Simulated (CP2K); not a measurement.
**GFN1-xTB run of BrI (iodine monobromide)**

We compute the energy of BrI (iodine monobromide). 

The calculation is run with CP2K 2026.2.

**Measured values to compare with.**

From NIST CCCBDB, for the gas: dipole moment 0.74 D.

The runs below try to reproduce these values; the comparison stands at the end.

## (1) Starting point

The species is BrI (2 atoms), typed as a singlet with charge 0. SMILES: `BrI`. Geometry: relaxed at PBE0-D4/def2-TZVP.

Bond lengths: Br1–I2 2.464 Å.

## (2) A single-point energy at GFN1-xTB

Input file molecule.pdb:

```
HETATM    1 Br   MOL A   1       0.000   0.000  -0.003  1.00  0.00          BR
HETATM    2 I    MOL A   1       0.000   0.000   2.461  1.00  0.00           I
END
```

Input file molecule.inp:

```
&FORCE_EVAL
    METHOD QS
    &DFT
        &QS
            METHOD XTB
            EPS_DEFAULT 1.0E-10
            &XTB
                GFN_TYPE TBLITE
                &TBLITE
                    METHOD GFN1
                &END TBLITE
                CHECK_ATOMIC_CHARGES F
            &END XTB
        &END QS
        &POISSON
            PERIODIC NONE
            POISSON_SOLVER ANALYTIC
        &END POISSON
        &SCF
            SCF_GUESS ATOMIC
            EPS_SCF 1.0E-06
            MAX_SCF 150
            ADDED_MOS 2
            &DIAGONALIZATION
                ALGORITHM STANDARD
            &END DIAGONALIZATION
            &MIXING
                METHOD DIRECT_P_MIXING
                ALPHA 0.4
            &END MIXING
        &END SCF
        &PRINT
            &MOMENTS
                PERIODIC F
                REFERENCE COM
                MAX_MOMENT 1
            &END MOMENTS
            &MO ON
                ENERGIES T
                OCCUPATION_NUMBERS T
                NDIGITS 6
                &EACH
                    QS_SCF 0
                &END EACH
                ADD_LAST NUMERIC
            &END MO
            &HIRSHFELD OFF
            &END HIRSHFELD
        &END PRINT
    &END DFT
    &SUBSYS
        &CELL
            ABC 12 12 14.5
            PERIODIC NONE
        &END CELL
        &TOPOLOGY
            COORD_FILE_NAME molecule.pdb
            COORD_FILE_FORMAT PDB
            CONN_FILE_FORMAT OFF
            &CENTER_COORDINATES
            &END CENTER_COORDINATES
        &END TOPOLOGY
    &END SUBSYS
&END FORCE_EVAL
&GLOBAL
    PROJECT_NAME molecule
    RUN_TYPE ENERGY
    PRINT_LEVEL MEDIUM
&END GLOBAL
```

Run with:

```bash
$ OMP_NUM_THREADS=1 cp2k.psmp molecule.inp > molecule.out
```

Log:

```text
CP2K| version string:                                       CP2K version 2026.2
 CP2K| Input file name                                              molecule.inp

 GLOBAL| Basis set file name                                           BASIS_SET
 GLOBAL| Potential file name                                           POTENTIAL
 GLOBAL| Coordinate file name                                       molecule.pdb
 GLOBAL| Method name                                                        CP2K
 GLOBAL| Project name                                                   molecule
 GLOBAL| Run type                                                         ENERGY
 GLOBAL| FFT library                                                       FFTW3
 GLOBAL| Diagonalization library                                       ScaLAPACK
 GLOBAL| Global print level                                               MEDIUM
 GLOBAL| Total number of message passing processes                             1
 GLOBAL| Number of threads for this process                                    1
 GLOBAL| CPU model name                                                  UNKNOWN

[... 45 lines left out ...]
 xTB| tblite SCC mixer min weight:                                     1.000E+00
[... 1 line left out ...]
 xTB| tblite SCC mixer weight factor:                                  1.000E-02
[... 113 lines left out ...]
  *** SCF run converged in     9 steps ***
[... 2 lines left out ...]
  Repulsive potential energy:                                   0.01082031212688
[... 1 line left out ...]
  Self-consistent dispersion energy:                            0.00000000000000
[... 2 lines left out ...]
  Electronic entropic energy:                                  -0.00000000000000
[... 2 lines left out ...]
  Total energy:                                                -7.83548335448790
[... 9 lines left out ...]
 TB_DIPOLE| Dipole type                                             non-periodic
[... 1 line left out ...]
 TB_DIPOLE| Moment [a.u.]           0.00000000       0.00000000       0.20626800
[... 1 line left out ...]
 TB_DIPOLE| Derivative [a.u.]       0.00000000       0.00000000       0.00000000
[... 46 lines left out ...]
 -------------------------------------------------------------------------------
```

Run time: 0.49 s. Hardware: 1 thread of Arm Neoverse N1, shared host; peak memory 0.22 GiB.

## (3) Summary of results

Level: GFN1-xTB.

```
                                 quantity         value
                             total energy   -7.83548 Eh
dipole moment (from atomic charges alone)        0.52 D
                              HOMO energy     -11.33 eV
                              LUMO energy      -8.47 eV
                            HOMO–LUMO gap       2.85 eV
                        dispersion energy  -1.28 kJ/mol
```

In words: The measured dipole moment is 0.74 D (NIST CCCBDB); the computed value is 0.22 D (29 %) too low.
